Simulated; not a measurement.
# C5H13Al: single points with varied inputs

Aim: run C5H13Al under a spread of inputs, and see what each costs and gives.

Program: an electronic-structure code, Gaussian basis. Level of theory: the settings change from run to run. These are calculated values, not measurements.

1 further run of the same task is left out (it didn't finish). Runs told in other sessions of the task aren't counted.

### 1 The relaxed structure

The geometry comes from an earlier relaxation with PBE0-D4 in a triple-zeta def2 set; it is a stationary point, not always the lowest conformer.

SMILES `CC(C)(C)[CH2][AlH2]`, 19 atoms, charge 0, spin multiplicity 1.

Atoms are counted from 1 here; the program's logs count them from 0.

Bond lengths: C1–C2 1.527 Å, C1–H7 1.094 Å, C1–H8 1.094 Å, C1–H9 1.095 Å, C2–C3 1.528 Å, C2–C4 1.527 Å, C2–C5 1.535 Å, C3–H10 1.094 Å, C3–H11 1.094 Å, C3–H12 1.094 Å, C4–H13 1.094 Å, C4–H14 1.095 Å, C4–H15 1.094 Å, C5–Al6 1.960 Å, C5–H16 1.101 Å, C5–H17 1.101 Å, Al6–H18 1.592 Å, Al6–H19 1.591 Å. Angles: C2–C1–H7 110.9°, C2–C1–H8 111.1°, C2–C1–H9 111.2°, H7–C1–H8 107.7°, H7–C1–H9 108.1°, H8–C1–H9 107.5°, C1–C2–C3 109.1°, C1–C2–C4 109.3°, C1–C2–C5 109.8°, C3–C2–C4 109.1°, C3–C2–C5 109.9°, C4–C2–C5 109.7°, C2–C3–H10 110.9°, C2–C3–H11 111.3°, C2–C3–H12 110.9°, H10–C3–H11 107.9°, H10–C3–H12 107.8°, H11–C3–H12 107.9° and more.

### 2 BLYP/cc-pVDZ

This run has unrestricted orbitals, finite nuclei.

The input, in.yaml:

```yaml
crystal:
  periodic: [false, false, false]
  atoms:
    - {symbol: C, position_ang: [-0.447422, -1.504310, -0.030197]}
    - {symbol: C, position_ang: [0.330371, -0.200704, -0.192311]}
    - {symbol: C, position_ang: [1.822663, -0.517397, -0.280783]}
    - {symbol: C, position_ang: [-0.109309, 0.493227, -1.479167]}
    - {symbol: C, position_ang: [0.061947, 0.716476, 1.008290]}
    - {symbol: Al, position_ang: [-1.771002, 1.306028, 1.375413]}
    - {symbol: H, position_ang: [-0.160243, -2.018753, 0.891714]}
    - {symbol: H, position_ang: [-0.254927, -2.184195, -0.864965]}
    - {symbol: H, position_ang: [-1.526135, -1.321107, 0.003443]}
    - {symbol: H, position_ang: [2.408820, 0.397932, -0.401290]}
    - {symbol: H, position_ang: [2.040781, -1.171418, -1.130719]}
    - {symbol: H, position_ang: [2.169002, -1.018740, 0.627295]}
    - {symbol: H, position_ang: [0.422856, 1.439545, -1.614662]}
    - {symbol: H, position_ang: [-1.183600, 0.704255, -1.468847]}
    - {symbol: H, position_ang: [0.094175, -0.131575, -2.353436]}
    - {symbol: H, position_ang: [0.428134, 0.237731, 1.929540]}
    - {symbol: H, position_ang: [0.672696, 1.628197, 0.922242]}
    - {symbol: H, position_ang: [-3.027948, 0.854221, 0.509310]}
    - {symbol: H, position_ang: [-2.012456, 2.286385, 2.605629]}
basis:
  gaussian: {orbitals: cc-pVDZ, nuclear_model: gaussian}
magnetization: {spin_polarized: true, initial_magnetization: 0}
hamiltonian: {xc: {name: BLYP}}
output: {forces: true}
```

Run with:

```
> dft run in.yaml --threads 4 --pin off --events-out ev --progress --plain --max-ram 11315MiB
```

Log:

```text
Functional definition: BLYP
  name "BLYP"
  cite "Becke, Phys. Rev. A 38, 3098 (1988) doi:10.1103/PhysRevA.38.3098"
  cite "Lee, Yang & Parr, Phys. Rev. B 37, 785 (1988) doi:10.1103/PhysRevB.37.785"
  parameter beta = 0.0042
  parameter a = 0.04918
  parameter b = 0.132
  parameter c = 0.2533
  parameter d = 0.349
  exchange = b88_x(beta = beta)
  correlation = lyp_c(a = a, b = b, c = c, d = d)
1907 factors; their error is unknown
mean field evaluation 1: about -11968.9808 eV, gradient 6.3e1 eV
mean field evaluation 2: about -11866.1142 eV, gradient 1.3e2 eV
mean field evaluation 4: about -11989.5694 eV, gradient 7.0e0 eV
mean field evaluation 8: about -11989.8518 eV, gradient 3.0e-1 eV
mean field evaluation 16: about -11989.7842 eV, gradient 2.1e-4 eV
mean field -11989.78422520 eV, -440.6164433083 hartree, gradient 2.4e-5 eV, S^2 0.000000; 0 other end points of the search recorded, 0 dependent functions left out
the calculation of the forces begins
reference -11989.78462473 eV, -440.6164579910 hartree; 28, 28 occupied and 125, 125 virtual orbitals, 1907 factors
Total energy: -11989.78462473 eV, -440.6164579910 hartree
Atom 0 at    -0.447422    -1.504310    -0.030197 Å, force    -0.051035    -0.097556     0.003406 eV/Å
Atom 1 at     0.330371    -0.200704    -0.192311 Å, force    -0.004472    -0.014158    -0.018916 eV/Å
Atom 2 at     1.822663    -0.517397    -0.280783 Å, force     0.086942    -0.016047    -0.001721 eV/Å
Atom 3 at    -0.109309     0.493227    -1.479167 Å, force    -0.026775     0.042086    -0.097772 eV/Å
Atom 4 at     0.061947     0.716476     1.008290 Å, force    -0.181615     0.079787     0.062410 eV/Å
Atom 5 at    -1.771002     1.306028     1.375413 Å, force    -0.298077     0.129006     0.107226 eV/Å
Atom 6 at    -0.160243    -2.018753     0.891714 Å, force     0.115703    -0.292645     0.446488 eV/Å
Atom 7 at    -0.254927    -2.184195    -0.864965 Å, force     0.068242    -0.370736    -0.396617 eV/Å
Atom 8 at    -1.526135    -1.321107     0.003443 Å, force    -0.512967     0.028218     0.017953 eV/Å
Atom 9 at     2.408820     0.397932    -0.401290 Å, force     0.332687     0.429613    -0.061152 eV/Å
Atom 10 at     2.040781    -1.171418    -1.130719 Å, force     0.149927    -0.321879    -0.408172 eV/Å
Atom 11 at     2.169002    -1.018740     0.627295 Å, force     0.217160    -0.251944     0.433957 eV/Å
Atom 12 at     0.422856     1.439545    -1.614662 Å, force     0.244751     0.475469    -0.110318 eV/Å
Atom 13 at    -1.183600     0.704255    -1.468847 Å, force    -0.497725     0.119471    -0.048793 eV/Å
Atom 14 at     0.094175    -0.131575    -2.353436 Å, force     0.084828    -0.278427    -0.463695 eV/Å
Atom 15 at     0.428134     0.237731     1.929540 Å, force     0.175971    -0.185172     0.456213 eV/Å
Atom 16 at     0.672696     1.628197     0.922242 Å, force     0.285839     0.437415     0.004705 eV/Å
Atom 17 at    -3.027948     0.854221     0.509310 Å, force    -0.151211    -0.027901    -0.069665 eV/Å
Atom 18 at    -2.012456     2.286385     2.605629 Å, force    -0.038171     0.115402     0.144461 eV/Å
Dipole moment:     0.166067    -0.077372    -0.065788 e Å
```

Wall time 3.9 s (4 threads of Arm Neoverse V2, shared host); peak memory 0.29 GiB.

Largest force 0.547 eV/Å, dipole 0.93 D, ⟨S²⟩ 0.000.

### 3 BHLYP/aug-pcseg-2

Options: multiplicity 3, atoms shaken by 0.03 Å.

The input, in.yaml:

```yaml
crystal:
  periodic: [false, false, false]
  atoms:
    - {symbol: C, position_ang: [-0.464515, -1.519182, -0.024458]}
    - {symbol: C, position_ang: [0.307937, -0.185148, -0.143284]}
    - {symbol: C, position_ang: [1.836826, -0.529166, -0.263869]}
    - {symbol: C, position_ang: [-0.099645, 0.435130, -1.439867]}
    - {symbol: C, position_ang: [0.063796, 0.749777, 1.056876]}
    - {symbol: Al, position_ang: [-1.790320, 1.310144, 1.339045]}
    - {symbol: H, position_ang: [-0.162947, -1.978806, 0.909429]}
    - {symbol: H, position_ang: [-0.228686, -2.199913, -0.848156]}
    - {symbol: H, position_ang: [-1.553178, -1.323353, 0.037521]}
    - {symbol: H, position_ang: [2.440787, 0.414001, -0.372972]}
    - {symbol: H, position_ang: [2.080335, -1.100780, -1.130207]}
    - {symbol: H, position_ang: [2.151352, -1.029712, 0.629000]}
    - {symbol: H, position_ang: [0.432154, 1.428967, -1.634477]}
    - {symbol: H, position_ang: [-1.167534, 0.714080, -1.458102]}
    - {symbol: H, position_ang: [0.141806, -0.124760, -2.337722]}
    - {symbol: H, position_ang: [0.399366, 0.194845, 1.879028]}
    - {symbol: H, position_ang: [0.625957, 1.618766, 0.930778]}
    - {symbol: H, position_ang: [-3.028114, 0.859327, 0.541659]}
    - {symbol: H, position_ang: [-2.033969, 2.264512, 2.599868]}
basis:
  gaussian: {orbitals: aug-pcseg-2}
magnetization: {spin_polarized: true, initial_magnetization: 2}
hamiltonian: {xc: {name: BHLYP}}
output: {forces: true}
```

The command is unchanged.

Log:

```text
Functional definition: BHLYP
  name "BHLYP"
  cite "Becke, J. Chem. Phys. 98, 1372 (1993) doi:10.1063/1.464304"
  cite "Becke, Phys. Rev. A 38, 3098 (1988) doi:10.1103/PhysRevA.38.3098"
  cite "Lee, Yang & Parr, Phys. Rev. B 37, 785 (1988) doi:10.1103/PhysRevB.37.785"
  parameter a = 0.5
  exchange = (1 - a)*b88_x + a*exact_x
  correlation = lyp_c
2351 factors; their error is unknown
mean field evaluation 1: about -11968.4639 eV, gradient 5.7e1 eV
mean field evaluation 2: about -11942.1786 eV, gradient 8.8e1 eV
mean field evaluation 4: about -11986.8069 eV, gradient 4.7e0 eV
mean field evaluation 8: about -11987.0579 eV, gradient 6.8e-1 eV
mean field evaluation 16: about -11987.5176 eV, gradient 3.1e-2 eV
mean field -11987.51763763 eV, -440.5331477514 hartree, gradient 1.5e-5 eV, S^2 2.011309; 2 other end points of the search recorded, 0 dependent functions left out
the calculation of the forces begins
reference -11987.51792168 eV, -440.5331581901 hartree; 29, 27 occupied and 550, 552 virtual orbitals, 2351 factors
Total energy: -11987.51792168 eV, -440.5331581901 hartree
Atom 0 at    -0.464515    -1.519182    -0.024458 Å, force    -0.225277     0.461633     0.697348 eV/Å
Atom 1 at     0.307937    -0.185148    -0.143284 Å, force    -0.874358    -0.983049    -1.344403 eV/Å
Atom 2 at     1.836826    -0.529166    -0.263869 Å, force     0.222738     2.443880     1.122089 eV/Å
Atom 3 at    -0.099645     0.435130    -1.439867 Å, force    -0.068743     3.077172    -1.412155 eV/Å
Atom 4 at     0.063796     0.749777     1.056876 Å, force     3.561886    -2.837306    -1.938877 eV/Å
Atom 5 at    -1.790320     1.310144     1.339045 Å, force    -2.974262     1.333321     0.339372 eV/Å
Atom 6 at    -0.162947    -1.978806     0.909429 Å, force    -0.152161    -0.335798    -0.029673 eV/Å
Atom 7 at    -0.228686    -2.199913    -0.848156 Å, force    -0.175456     0.398382     0.304520 eV/Å
Atom 8 at    -1.553178    -1.323353     0.037521 Å, force     0.820196    -0.323927    -0.242935 eV/Å
Atom 9 at     2.440787     0.414001    -0.372972 Å, force    -0.680724    -0.974442     0.300738 eV/Å
Atom 10 at     2.080335    -1.100780    -1.130207 Å, force    -0.454237    -0.527746    -0.406295 eV/Å
Atom 11 at     2.151352    -1.029712     0.629000 Å, force     0.347881    -0.297278     0.201737 eV/Å
Atom 12 at     0.432154     1.428967    -1.634477 Å, force    -0.631857    -1.297718     0.545474 eV/Å
Atom 13 at    -1.167534     0.714080    -1.458102 Å, force     0.598953    -0.446962    -0.052842 eV/Å
Atom 14 at     0.141806    -0.124760    -2.337722 Å, force    -0.166822    -0.452343     0.384814 eV/Å
Atom 15 at     0.399366     0.194845     1.879028 Å, force    -0.140124    -0.269695     1.719192 eV/Å
Atom 16 at     0.625957     1.618766     0.930778 Å, force     0.262425     1.695821     0.062377 eV/Å
Atom 17 at    -3.028114     0.859327     0.541659 Å, force     0.005300    -0.534524    -0.444888 eV/Å
Atom 18 at    -2.033969     2.264512     2.599868 Å, force     0.724643    -0.129421     0.194407 eV/Å
Dipole moment:     0.975153    -0.462606    -0.270169 e Å
```

Wall time 1.9 min (4 threads of Arm Neoverse V2, shared host); peak memory 2.9 GiB.

Largest force 4.949 eV/Å, dipole 5.34 D, ⟨S²⟩ 2.011.

### 4 PBE/6-31G*

Options: atoms shaken by 0.03 Å.

The input, in.yaml:

```yaml
crystal:
  periodic: [false, false, false]
  atoms:
    - {symbol: C, position_ang: [-0.439338, -1.576752, -0.072712]}
    - {symbol: C, position_ang: [0.309355, -0.150526, -0.219833]}
    - {symbol: C, position_ang: [1.812529, -0.510394, -0.298599]}
    - {symbol: C, position_ang: [-0.130195, 0.527176, -1.516546]}
    - {symbol: C, position_ang: [-0.016022, 0.672858, 0.998697]}
    - {symbol: Al, position_ang: [-1.742464, 1.302682, 1.397737]}
    - {symbol: H, position_ang: [-0.138373, -2.022598, 0.889132]}
    - {symbol: H, position_ang: [-0.236452, -2.211145, -0.865131]}
    - {symbol: H, position_ang: [-1.550078, -1.317429, 0.000123]}
    - {symbol: H, position_ang: [2.402538, 0.372005, -0.464879]}
    - {symbol: H, position_ang: [2.074128, -1.143229, -1.078530]}
    - {symbol: H, position_ang: [2.172513, -1.003870, 0.653621]}
    - {symbol: H, position_ang: [0.387247, 1.389711, -1.607924]}
    - {symbol: H, position_ang: [-1.197520, 0.727343, -1.480802]}
    - {symbol: H, position_ang: [0.100650, -0.165696, -2.295040]}
    - {symbol: H, position_ang: [0.371656, 0.255719, 1.968078]}
    - {symbol: H, position_ang: [0.662616, 1.643342, 0.941438]}
    - {symbol: H, position_ang: [-3.003843, 0.861475, 0.524885]}
    - {symbol: H, position_ang: [-2.008664, 2.276930, 2.595013]}
basis:
  gaussian: {orbitals: "6-31G*"}
hamiltonian: {xc: {name: PBE}}
output: {forces: true}
```

Same command.

Log:

```text
Functional definition: PBE
  name "PBE"
  cite "Perdew, Burke & Ernzerhof, Phys. Rev. Lett. 77, 3865 (1996) doi:10.1103/PhysRevLett.77.3865"
  parent pbe
  parameter kappa = 0.804
  parameter beta = 0.06672455060314922
  exchange = pbe_x(kappa = kappa, mu = beta*pi^2/3)
  correlation = pbe_c(beta = beta)
1619 factors; their error is unknown
mean field evaluation 1: about -11964.9131 eV, gradient 8.0e1 eV
mean field evaluation 2: about -11903.9483 eV, gradient 1.5e2 eV
mean field evaluation 4: about -11980.7238 eV, gradient 9.1e0 eV
mean field evaluation 8: about -11980.9426 eV, gradient 3.2e-1 eV
mean field evaluation 16: about -11980.8488 eV, gradient 7.7e-4 eV
mean field -11980.84879130 eV, -440.2880721694 hartree, gradient 5.9e-5 eV, S^2 0.000000; 0 other end points of the search recorded, 0 dependent functions left out
the calculation of the forces begins
reference -11980.84883730 eV, -440.2880738597 hartree; 28, 28 occupied and 92, 92 virtual orbitals, 1619 factors
Total energy: -11980.84883730 eV, -440.2880738597 hartree
Atom 0 at    -0.439338    -1.576752    -0.072712 Å, force    -1.280533     3.589855     2.185676 eV/Å
Atom 1 at     0.309355    -0.150526    -0.219833 Å, force    -0.031230    -2.855340     0.090370 eV/Å
Atom 2 at     1.812529    -0.510394    -0.298599 Å, force    -0.530268     0.832543     2.554683 eV/Å
Atom 3 at    -0.130195     0.527176    -1.516546 Å, force    -1.476096    -2.821830     1.664753 eV/Å
Atom 4 at    -0.016022     0.672858     0.998697 Å, force     2.535809     1.819892     0.603400 eV/Å
Atom 5 at    -1.742464     1.302682     1.397737 Å, force    -1.302553     0.126087    -0.242689 eV/Å
Atom 6 at    -0.138373    -2.022598     0.889132 Å, force     0.021012    -0.189846    -0.055517 eV/Å
Atom 7 at    -0.236452    -2.211145    -0.865131 Å, force     0.396561    -1.594460    -1.973816 eV/Å
Atom 8 at    -1.550078    -1.317429     0.000123 Å, force     0.885443    -0.658254    -0.216304 eV/Å
Atom 9 at     2.402538     0.372005    -0.464879 Å, force     0.656034     1.026197     0.113094 eV/Å
Atom 10 at     2.074128    -1.143229    -1.078530 Å, force     0.228007    -1.733547    -1.995271 eV/Å
Atom 11 at     2.172513    -1.003870     0.653621 Å, force    -0.291512     0.438975    -0.584362 eV/Å
Atom 12 at     0.387247     1.389711    -1.607924 Å, force     1.922002     3.404251    -0.725517 eV/Å
Atom 13 at    -1.197520     0.727343    -1.480802 Å, force    -0.592387     0.110681    -0.206707 eV/Å
Atom 14 at     0.100650    -0.165696    -2.295040 Å, force     0.097660    -0.449846    -1.279904 eV/Å
Atom 15 at     0.371656     0.255719     1.968078 Å, force    -0.005686    -0.246935    -0.427799 eV/Å
Atom 16 at     0.662616     1.643342     0.941438 Å, force    -1.008549    -1.120204     0.109379 eV/Å
Atom 17 at    -3.003843     0.861475     0.524885 Å, force    -0.228931    -0.021429    -0.095988 eV/Å
Atom 18 at    -2.008664     2.276930     2.595013 Å, force     0.005217     0.343208     0.482516 eV/Å
Dipole moment:     0.241487    -0.062930    -0.054164 e Å
```

It took 1.9 s on 4 threads of Arm Neoverse V2, shared host.

Largest force 4.394 eV/Å, dipole 1.23 D.

### 5 B97/def2-TZVPP

Set apart from the defaults: atoms shaken by 0.08 Å.

The input, in.yaml:

```yaml
crystal:
  periodic: [false, false, false]
  atoms:
    - {symbol: C, position_ang: [-0.377544, -1.504851, 0.089600]}
    - {symbol: C, position_ang: [0.340798, -0.205471, -0.153609]}
    - {symbol: C, position_ang: [1.934124, -0.608946, -0.269615]}
    - {symbol: C, position_ang: [-0.137137, 0.629085, -1.525808]}
    - {symbol: C, position_ang: [0.113004, 0.654442, 1.030537]}
    - {symbol: Al, position_ang: [-1.719227, 1.178693, 1.381601]}
    - {symbol: H, position_ang: [-0.213145, -2.050545, 0.944923]}
    - {symbol: H, position_ang: [-0.363018, -2.102659, -0.744969]}
    - {symbol: H, position_ang: [-1.592752, -1.345367, 0.096972]}
    - {symbol: H, position_ang: [2.445247, 0.271059, -0.425375]}
    - {symbol: H, position_ang: [2.069223, -1.068089, -1.155976]}
    - {symbol: H, position_ang: [2.147944, -1.169714, 0.512017]}
    - {symbol: H, position_ang: [0.482852, 1.514866, -1.669720]}
    - {symbol: H, position_ang: [-1.146031, 0.754454, -1.577181]}
    - {symbol: H, position_ang: [0.133070, -0.162607, -2.490434]}
    - {symbol: H, position_ang: [0.397376, 0.257766, 1.755950]}
    - {symbol: H, position_ang: [0.750307, 1.674953, 0.987396]}
    - {symbol: H, position_ang: [-3.067625, 0.843006, 0.654890]}
    - {symbol: H, position_ang: [-2.099283, 2.277097, 2.578458]}
basis:
  gaussian: {orbitals: def2-TZVPP}
hamiltonian: {xc: {name: B97}}
```

Same command.

Log:

```text
Functional definition: B97
  name "B97"
  cite "Becke, J. Chem. Phys. 107, 8554 (1997) doi:10.1063/1.475007"
  parameter cx = 0.1943
  parameter cx0 = 0.8094
  parameter cx1 = 0.5073
  parameter cx2 = 0.7481
  parameter css0 = 0.1737
  parameter css1 = 2.3487
  parameter css2 = -2.4868
  parameter cos0 = 0.9454
  parameter cos1 = 0.7471
  parameter cos2 = -4.5961
  exchange = spin_sum(e_x_unif_s*poly(b97_u_x, cx0, cx1, cx2)) + cx*exact_x
  correlation = spin_sum(e_c_pw_same_spin*poly(b97_u_same, css0, css1, css2))
      + integral(e_c_pw_opposite_spin*poly(b97_u_opposite, cos0, cos1, cos2))
1955 factors; their error is unknown
mean field evaluation 1: about -11971.8210 eV, gradient 8.8e1 eV
mean field evaluation 2: about -11951.0790 eV, gradient 1.2e2 eV
mean field evaluation 4: about -11989.8157 eV, gradient 9.5e0 eV
mean field evaluation 8: about -11990.0106 eV, gradient 2.5e-1 eV
mean field evaluation 16: about -11989.9914 eV, gradient 1.0e-3 eV
mean field -11989.99136969 eV, -440.6240557281 hartree, gradient 2.3e-5 eV, S^2 0.000000; 0 other end points of the search recorded, 0 dependent functions left out
reference -11989.99140524 eV, -440.6240570346 hartree; 28, 28 occupied and 351, 351 virtual orbitals, 1955 factors
Total energy: -11989.99140524 eV, -440.6240570346 hartree
```

Run time: 13 s. Hardware: 4 threads of Arm Neoverse V2, shared host; peak memory 1.1 GiB.

### 6 CCSD(T)/cc-pVDZ

This run has atoms shaken by 0.15 Å, a grid of angular degree 11, finite nuclei, a point charge of 1.00 e beside it, correlated electrons set to all.

The input, in.yaml:

```yaml
crystal:
  periodic: [false, false, false]
  atoms:
    - {symbol: C, position_ang: [-0.465972, -1.266688, 0.204724]}
    - {symbol: C, position_ang: [0.240229, -0.065661, -0.225340]}
    - {symbol: C, position_ang: [1.778611, -0.557024, -0.284061]}
    - {symbol: C, position_ang: [0.064419, 0.744839, -1.275403]}
    - {symbol: C, position_ang: [0.151938, 0.767891, 1.025596]}
    - {symbol: Al, position_ang: [-1.910565, 1.202650, 1.351096]}
    - {symbol: H, position_ang: [-0.261373, -1.912679, 0.824307]}
    - {symbol: H, position_ang: [-0.406612, -2.182118, -0.982604]}
    - {symbol: H, position_ang: [-1.194930, -1.134910, -0.052780]}
    - {symbol: H, position_ang: [2.514902, 0.356886, -0.274499]}
    - {symbol: H, position_ang: [2.095900, -1.327190, -0.894761]}
    - {symbol: H, position_ang: [2.002018, -0.903117, 0.619054]}
    - {symbol: H, position_ang: [0.364757, 1.503461, -1.567043]}
    - {symbol: H, position_ang: [-1.026692, 0.591957, -1.323148]}
    - {symbol: H, position_ang: [0.087164, -0.140987, -2.507748]}
    - {symbol: H, position_ang: [0.495777, 0.358430, 1.873432]}
    - {symbol: H, position_ang: [0.777866, 1.737082, 0.881778]}
    - {symbol: H, position_ang: [-2.982872, 0.917609, 0.646931]}
    - {symbol: H, position_ang: [-1.906359, 2.538611, 2.402744]}
basis:
  gaussian: {orbitals: cc-pVDZ, final_grid: {core_spheres: 5, valence_spheres: 4, degree: 11}, nuclear_model: gaussian, point_charges: [{charge: 1.00, position_ang: [6.042, -0.951, -0.578]}]}
hamiltonian: {xc: {name: HF}}
correlation: {method: ccsd_t, electrons: all}
```

Launched as before.

Log:

```text
Functional definition: HF
  name "HF"
  cite "Fock, Z. Phys. 61, 126 (1930) doi:10.1007/BF01340294"
  parent pbe
  exchange = exact_x
  correlation = 0
1395 factors; integrals over basis functions are off by at most 1.2e-3 eV
mean field evaluation 1: about -11921.1359 eV, gradient 4.3e1 eV
mean field evaluation 2: about -11921.3975 eV, gradient 4.3e1 eV
mean field evaluation 4: about -11927.2214 eV, gradient 5.4e0 eV
mean field evaluation 8: about -11927.3383 eV, gradient 3.4e-1 eV
mean field evaluation 16: about -11926.9708 eV, gradient 5.3e0 eV
mean field -11927.33901840 eV, -438.3216242856 hartree, gradient 4.5e-6 eV, S^2 0.000000; 0 other end points of the search recorded, 0 dependent functions left out
reference -11927.33901840 eV, -438.3216242856 hartree; 28, 28 occupied and 125, 125 virtual orbitals, 1395 factors
second order -22.75914316 eV of doubles, -0.00000000 eV of singles
cycle   1  -24.12444068 eV  change    -1.4e0 eV  update   1.2e-1
cycle   2  -24.89575954 eV  change   -7.7e-1 eV  update   3.7e-2
cycle   3  -25.01952163 eV  change   -1.2e-1 eV  update   1.5e-2
cycle   4  -25.01448825 eV  change    5.0e-3 eV  update   4.4e-3
cycle   5  -25.01418338 eV  change    3.0e-4 eV  update   1.3e-3
cycle   6  -25.01410834 eV  change    7.5e-5 eV  update   4.5e-4
cycle   7  -25.01392300 eV  change    1.9e-4 eV  update   1.6e-4
cycle   8  -25.01395479 eV  change   -3.2e-5 eV  update   6.5e-5
perturbative correction -0.81744418 eV, -0.0300405196 hartree
Total energy: -11953.17041737 eV, -439.2709106886 hartree
```

Wall time 95 s (4 threads of Arm Neoverse V2, shared host); peak memory 2.1 GiB.

T1 0.009.

(Part 1 of 2 ends here.)
